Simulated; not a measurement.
**BaMo: what a guessed cell relaxes into**

Where does this trial cell of BaMo go when cell and atoms are let free?

Computed with an electronic-structure code (DFT PBE, scalar-relativistic, plane waves, PAW, unless a step's input says otherwise).

### 1 The starting structure

Symmetry: Pm-3m, No. 221, cubic system. The conventional cell has a = 3.835 Å, b = 3.835 Å, c = 3.835 Å, α = 90.00°, β = 90.00°, γ = 90.00°. Around Ba (site symmetry m-3m) lie 8 Mo at 3.32 Å. Mo (site symmetry m-3m) has 8 Ba at 3.32 Å as nearest neighbours.

Coordinates:

```
Ba Mo
1.0
     3.83453    0.00000    0.00000
     0.00000    3.83453    0.00000
     0.00000    0.00000    3.83453
Ba Mo
1 1
Direct
  0.00000 0.00000 0.00000
  0.50000 0.50000 0.50000
```

A structure generator made this guess: species swapped into a database cell of CaTl (Pm-3m, No. 221), with Ba on the Ca sites and Mo on the Tl sites. Its size is a rough estimate.

### 2 Probe: one point on a coarse mesh

Contents of input.yaml:

```yaml
crystal:
  lattice:
    - [3.83453376, 0.0, 0.0]
    - [0.0, 3.83453376, 0.0]
    - [0.0, 0.0, 3.83453376]
  atoms:
    - { symbol: Ba, position: [0.0, 0.0, 0.0] }
    - { symbol: Mo, position: [0.5, 0.5, 0.5] }
basis:
  ecutwfc: 420
kpoints:
  mp_grid: { grid: [4, 4, 4] }
hamiltonian:
  xc: pbe
scf:
  occupations: { method: gaussian, width: 0.1 }
  lower_state_search: "off"
output:
  forces: true
  stress: true
  eigenvalues: true
```

Launch:

```sh
$ dft run input.yaml --threads 1 --pin off --max-ram 2048MiB --backend cpu --events-out ev --progress --plain --runs-dir out
```

Output (excerpt; [...] marks lines left out):

```text
Warning: RAYON_NUM_THREADS=1 ignored (pool sized by the plan → 1); use --threads N
[...]
Pseudopotentials: kind: paw
Pseudopotential: Ba, paw, valence charge 10, recommended cutoff 420 eV (normal), Ba.paw
Pseudopotential: Mo, paw, valence charge 14, recommended cutoff 420 eV (normal), Mo.paw
Functional definition: PBE
[...]
Crystal: 2 atoms, lattice volume = 56.382 Å³
Basis set: ecut = 420 eV, 1141 PW (Γ), exchange–correlation on 54×54×54 points (8 copies of the dense FFT grid, shifted against one another)
Bands: 16, of which v1, the nominal top of the filled ones, is band 12 counted from 1 (11 counted from 0)
Symmetry: 48 space group operations
Space group: Pm-3m (ITA 221), of the structure as read, at distance tolerance 3.8e-5 Å
[...]
SCF converged after 6 iterations
Free energy (F): -10901.997057 eV
[...]
E sigma→0 (E₀):  -10901.983663 eV
Entropy (-TS):   -0.026788 eV (-13.394 meV/atom)
Fermi energy:    11.994109 eV
[...]
--- Forces (eV/Å), atoms counted from 1 ---
  atom   1  Ba    -0.00000000     0.00000000     0.00000000
  atom   2  Mo     0.00000000    -0.00000000     0.00000000
[...]
--- Stress (GPa, compression-positive) ---
       -3.340938       0.000000       0.000000
        0.000000      -3.340938       0.000000
        0.000000      -0.000000      -3.340938
  P = ⅓ Tr σ = -3.3409 GPa (-33.409 kbar)
--- Band table (eV; the first three rows and the last of 10) ---
  k-point 0: bands = ["-48.4590", "-22.5400", "-22.5400", "-22.5400", "-14.8604", "0.2486", "0.2486", "0.2486", "8.6340", "9.9812", "9.9812", "12.2409", "12.2409", "12.2409", "15.7991", "15.7991"]
[...]
```

Wall time 0.96 s (1 thread of Arm Neoverse V1, shared host); peak memory 0.29 GiB.

From the probe: pressure -3.3 GPa, largest force 0.00 eV/Å, gap on this mesh none (metal). The coarse relaxation is skipped.

### 3 Spin check on a coarse mesh

input.yaml: that of step 2 with these lines changed.

```diff
@@ -7,3 +7,3 @@
     - { symbol: Ba, position: [0.0, 0.0, 0.0] }
-    - { symbol: Mo, position: [0.5, 0.5, 0.5] }
+    - { symbol: Mo, position: [0.5, 0.5, 0.5], spin: 1.0 }
 basis:
@@ -21 +21,4 @@
   eigenvalues: true
+  populations: true
+magnetization:
+  spin_polarized: true
```

Launch:

```sh
$ dft run input.yaml --threads 1 --pin off --max-ram 2048MiB --backend cpu --events-out ev --progress --plain --runs-dir out
```

Output (excerpt; [...] marks lines left out):

```text
[...]
SCF converged after 14 iterations
Magnetization: 2.6875 μB (13.3437 up, 10.6563 down)
Absolute magnetization: 2.7131 μB (∫|ρ↑−ρ↓|, with the PAW one-centre terms)
Spin contamination: 0.0376 ħ² per cell (⟨S²⟩ above its minimum at these occupations)
Per-site moments (μB) at R_I (Å): [(0.09935270303719072, 1.369831504729488), (2.284222590784949, 1.369831504729488)]
Free energy (F): -10902.333307 eV
[...]
  P = ⅓ Tr σ = 1.9304 GPa (19.304 kbar)
--- Band table (eV; the first three rows and the last of 20) ---
  k-point 0 ↑: bands = ["-48.8228", "-22.9924", "-22.9924", "-22.9924", "-14.9162", "0.1852", "0.1852", "0.1852", "8.3799", "9.7634", "9.7634", "11.5431", "11.5431", "11.5431", "15.7072", "15.7072", "18.5765"]
[...]
--- Löwdin populations: 2 sites ---
  site symbol       q [e]    m [muB]
     0     Ba      8.5075     0.0175
     1     Mo     14.7935     2.6833
  spilling = 0.029125 (of n_electrons = 24.000000)
```

Run time: 3 s. Hardware: 1 thread of Arm Neoverse V1, shared host; peak memory 0.29 GiB.

Per atom:

| atom | moment in the atom's sphere (μB) | Löwdin electrons |
| --- | --- | --- |
| Ba1 | 0.10 | 8.51 |
| Mo2 | 2.28 | 14.79 |

The Löwdin counts miss 0.70 of the 24 electrons, which the atomic orbitals do not span, so they are no charges.

The same cell is solved with trial moments on Mo. The largest site moment that stays is 2.28 μB and the cell's total 2.69 μB. The workflow keeps spin only above 0.25 μB on a site, so spin is kept from here on.

[end of part 1 of 4]
